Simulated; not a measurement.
# SnSb: stress in a strained cell

Aim: deform SnSb (z strained by +1.5 % at fixed volume) and compute stress, forces and field gradients with LAPW, PAW and all-electron datasets made for the crystal.

Method: DFT PBE, scalar-relativistic.

**1. The structure to begin with**

Symmetry: R-3m, No. 166, trigonal system. The conventional cell has a = 4.307 Å, b = 4.307 Å, c = 10.721 Å, α = 90.00°, β = 90.00°, γ = 120.00°. Sn (site symmetry -3m) has 6 Sb at 3.06 Å as nearest neighbours. Sb (site symmetry -3m) is surrounded by 6 Sn at 3.06 Å.

As a file:

```
Sn Sb
1.0
     2.15341    1.24327    3.57375
    -2.15341    1.24327    3.57375
     0.00000   -2.48655    3.57375
Sn Sb
1 1
Direct
  0.00000 0.00000 0.00000
  0.50000 0.50000 0.50000
```

Atoms are numbered in the order of the input: Sn1, Sb2.

**2. The deformed structure**

Space group R-3m before, R-3m after.

**3. All-electron LAPW**

Input file input.yaml:

```yaml
crystal:
  lattice:
    - [2.1374427771, 1.2340531628, 3.6273537962]
    - [-2.1374427771, 1.2340531628, 3.6273537962]
    - [0.0, -2.4681063254, 3.6273537962]
  atoms:
    - { symbol: Sn, position: [0.0, 0.0, 0.0] }
    - { symbol: Sb, position: [0.5, 0.5, 0.5] }
kpoints:
  mp_grid: { grid: [10, 10, 10] }
scf:
  occupations: { method: fermi_dirac, width: 0.03 }
hamiltonian:
  xc: pbe
  pseudopotentials: { kind: all_electron, lapw: { basis_error: 0.001 } }
output:
  forces: true
  stress: true
  eigenvalues: true
```

Log, shortened:

```text
LAPW: plane waves up to 7.293 Å⁻¹, error target 1.0e-3 eV per atom; small_component_spin mean_spin; Sn in spheres of 1.538 Å, 22 of its electrons in bands, Dirac shells []; Sb in spheres of 1.525 Å, 23 of its electrons in bands, Dirac shells []
[...]
Pseudopotentials: kind: all_electron
Pseudopotential: Sn, LAPW, valence charge 22, Koelling and Harmon's equation, gaussian nucleus
Pseudopotential: Sb, LAPW, valence charge 23, Koelling and Harmon's equation, gaussian nucleus
Functional definition: PBE
[...]
Crystal: 2 atoms, lattice volume = 57.408 Å³
Basis set: ecut = 202.61831813245962 eV, 357 PW (Γ), FFT grids on a1−a3, a2−a3, a3, exchange–correlation at level 2
Bands: 27, of which v1, the nominal top of the filled ones, is band 23 counted from 1 (22 counted from 0)
Symmetry: 12 space group operations
Space group: R-3m (ITA 166), of the structure as read, at distance tolerance 3.9e-5 Å
k-points: 116 of 1000
[...]
SCF iter   1: F=—  HF=-344457.606120 eV  |F-HF|=—  |Δ(HF+E_count)|=         —  Δρ=1.05e-2  dr2=7.53e-2  ethr=1.66e-4  ⟨swp⟩=3.0  Hψ=20775  notcnv=0
[...]
SCF iter   9: F=-344457.595520 eV  HF=-344457.595520 eV  |F-HF|=8.96e-9  |Δ(HF+E_count)|=   1.00e-7  Δρ=7.91e-6  dr2=6.38e-8  ethr=1.34e-9  ⟨swp⟩=2.2  Hψ=9392  notcnv=0
[...]
SCF converged after 9 iterations
Free energy (F): -344457.595520 eV
[...]
E sigma→0 (E₀):  -344457.593553 eV
Entropy (-TS):   -0.003934 eV (-1.967 meV/atom)
Fermi energy:    12.909004 eV
[...]
--- Forces (eV/Å), atoms counted from 1 ---
  atom   1  Sn    -0.00000000     0.00000000     0.00000000
  atom   2  Sb     0.00000000     0.00000000     0.00000000
[...]
--- Stress (GPa, compression-positive) ---
        2.021227      -0.000000      -0.000000
       -0.000000       2.021227      -0.000000
       -0.000000      -0.000000       1.386072
  P = ⅓ Tr σ = 1.8095 GPa (18.095 kbar)
--- Band table (eV; the first three rows and the last of 116) ---
[...]
```

Wall time 22 s (1 thread, shared host).

Result: pressure 1.81 GPa; no gap.

**4. PAW on the default files**

Edit input.yaml of step 3 so:

```diff
@@ -14,3 +14,3 @@
   xc: pbe
-  pseudopotentials: { kind: all_electron, lapw: { basis_error: 0.001 } }
+  pseudopotentials: { kind: paw }
 output:
@@ -19 +19,2 @@
   eigenvalues: true
+  efg: { contact_densities: true }
```

Log, shortened:

```text
Sn, Sb: output.efg is read without spin–orbit coupling, which moves field gradients at and beside such atoms by some per cent and up to a factor of two; PAW files take it under magnetization.noncollinear and magnetization.spin_orbit
[...]
Pseudopotentials: kind: paw
Pseudopotential: Sn, paw, valence charge 14, recommended cutoff 420 eV (normal)
Pseudopotential: Sb, paw, valence charge 15, recommended cutoff 420 eV (normal)
[... 1 set-up line as earlier in the session ...]
[...]
Crystal: 2 atoms, lattice volume = 57.408 Å³
Basis set: ecut = 420 eV, 1123 PW (Γ), exchange–correlation on 60×60×60 points (8 copies of the dense FFT grid, shifted against one another)
Bands: 19, of which v1, the nominal top of the filled ones, is band 15 counted from 1 (14 counted from 0)
[... 2 set-up lines as earlier in the session ...]
k-points: 116 of 1000
[...]
  atom   1  Sn    -0.00000000     0.00000000    -0.00000000
  atom   2  Sb    -0.00000000     0.00000000    -0.00000000
[...]
--- Stress (GPa, compression-positive) ---
        2.013958      -0.000000      -0.000000
       -0.000000       2.013958      -0.000000
        0.000000      -0.000000       1.379636
  P = ⅓ Tr σ = 1.8025 GPa (18.025 kbar)
--- PAW observables at the nuclei: V_zz in 10²¹ V/m², potentials from the cell's mean, atoms counted from 1 ---
  atom   1  Sn V_zz =    -0.338887   η = 0.0000   by run symmetry: allowed
            electrostatic potential = -8173.737141 V   contact ρ = 1236410.949752 e/Å³
  atom   2  Sb V_zz =    +0.927768   η = 0.0000   by run symmetry: allowed
            electrostatic potential = -8410.477296 V   contact ρ = 1350103.631136 e/Å³
--- Band table (eV; the first three rows and the last of 116) ---
  k-point 0: bands = ["-18.6820", "-18.6820", "-18.6722", "-18.6694", "-18.6694", "-11.3172", "-11.3172", "-11.3072", "-11.3072", "-11.3070", "-1.6202", "7.7192", "9.0196", "9.4931", "9.4931", "14.6651", "14.6651", "14.8134", "15.2456"]
[...]
```

Wall time 6 s (1 thread, shared host).

This run gives: pressure 1.80 GPa; no gap; Vzz Sn1 -0.34 (η = 0.00), Sb2 0.93 (η = 0.00) (10²¹ V/m²).

**5. All-electron PAW on datasets made for the crystal**

Edit input.yaml of step 4 so:

```diff
@@ -14,3 +14,3 @@
   xc: pbe
-  pseudopotentials: { kind: paw }
+  pseudopotentials: { kind: all_electron, datasets: crystal }
 output:
```

Log, shortened:

```text
[...]
Sn, Sb: output.efg is read without spin–orbit coupling, which moves field gradients at and beside such atoms by some per cent and up to a factor of two; PAW files take it under magnetization.noncollinear and magnetization.spin_orbit
[...]
[... 1 set-up line as earlier in the session ...]
Pseudopotential: Sn, paw, valence charge 14, recommended cutoff 240 eV (normal), Koelling and Harmon's equation, gaussian nucleus
Pseudopotential: Sb, paw, valence charge 15, recommended cutoff 240 eV (normal), Koelling and Harmon's equation, gaussian nucleus
[... 1 set-up line as earlier in the session ...]
[...]
Crystal: 2 atoms, lattice volume = 57.408 Å³
Basis set: ecut = 240 eV, 495 PW (Γ), exchange–correlation on 48×48×48 points (8 copies of the dense FFT grid, shifted against one another)
Bands: 19, of which v1, the nominal top of the filled ones, is band 15 counted from 1 (14 counted from 0)
[...]
  atom   1  Sn    -0.00000000     0.00000000     0.00000000
  atom   2  Sb     0.00000000    -0.00000000     0.00000000
[...]
--- Stress (GPa, compression-positive) ---
        2.019994      -0.000000      -0.000000
       -0.000000       2.019994      -0.000000
       -0.000000      -0.000000       1.384918
  P = ⅓ Tr σ = 1.8083 GPa (18.083 kbar)
--- PAW observables at the nuclei: V_zz in 10²¹ V/m², potentials from the cell's mean, atoms counted from 1 ---
  atom   1  Sn V_zz =    -0.362120   η = 0.0000   by run symmetry: allowed
            electrostatic potential = -8173.682580 V   contact ρ = 1236323.072127 e/Å³
  atom   2  Sb V_zz =    +0.903462   η = 0.0000   by run symmetry: allowed
            electrostatic potential = -8410.432106 V   contact ρ = 1349988.683426 e/Å³
--- Band table (eV; the first three rows and the last of 116) ---
  k-point 0: bands = ["-15.9076", "-15.9076", "-15.8975", "-15.8949", "-15.8949", "-8.5412", "-8.5412", "-8.5312", "-8.5311", "-8.5311", "1.1603", "10.5007", "11.7990", "12.2725", "12.2725", "17.4435", "17.4435"]
[...]
```

Run time: 12 s. Hardware: 1 thread, shared host.

In short: pressure 1.81 GPa; no gap; Vzz Sn1 -0.36 (η = 0.00), Sb2 0.90 (η = 0.00) (10²¹ V/m²).

**6. Stress and forces compared**

Stress (GPa, compression positive):

```tsv
method	xx	yy	zz	yz	xz	xy
LAPW	2.02	2.02	1.39	0.00	0.00	0.00
PAW	2.01	2.01	1.38	0.00	0.00	0.00
crystal datasets	2.02	2.02	1.38	0.00	0.00	0.00
```

| method | pressure (GPa) | Vzz Sn1 (10²¹ V/m²) | Vzz Sb2 (10²¹ V/m²) | SCF cycles, all passes | time |
| --- | --- | --- | --- | --- | --- |
| LAPW | 1.81 | – | – | 9 | 22 s |
| PAW | 1.80 | -0.34 | 0.93 | 7 | 6 s |
| crystal datasets | 1.81 | -0.36 | 0.90 | 9 | 12 s |

**7. Summary of results**

| quantity | value |
| --- | --- |
| pressure | LAPW 1.81, PAW 1.80, crystal datasets 1.81 GPa |
| largest shear or deviatoric stress (LAPW) | 0.42 GPa |

What this shows: The largest part of the stress beyond the pressure is 0.42 GPa in size, in the zz component; the atoms are carried along and not relaxed. No run of the undeformed cell stands beside it, so the pressure holds what the given cell had before the change. PAW: stress within 0.01 GPa of LAPW. Crystal datasets: stress within 0.01 GPa of LAPW. Spin-orbit coupling is left out, though the cell holds Sb; in elements this heavy it can shift bands and gaps by tenths of an eV.
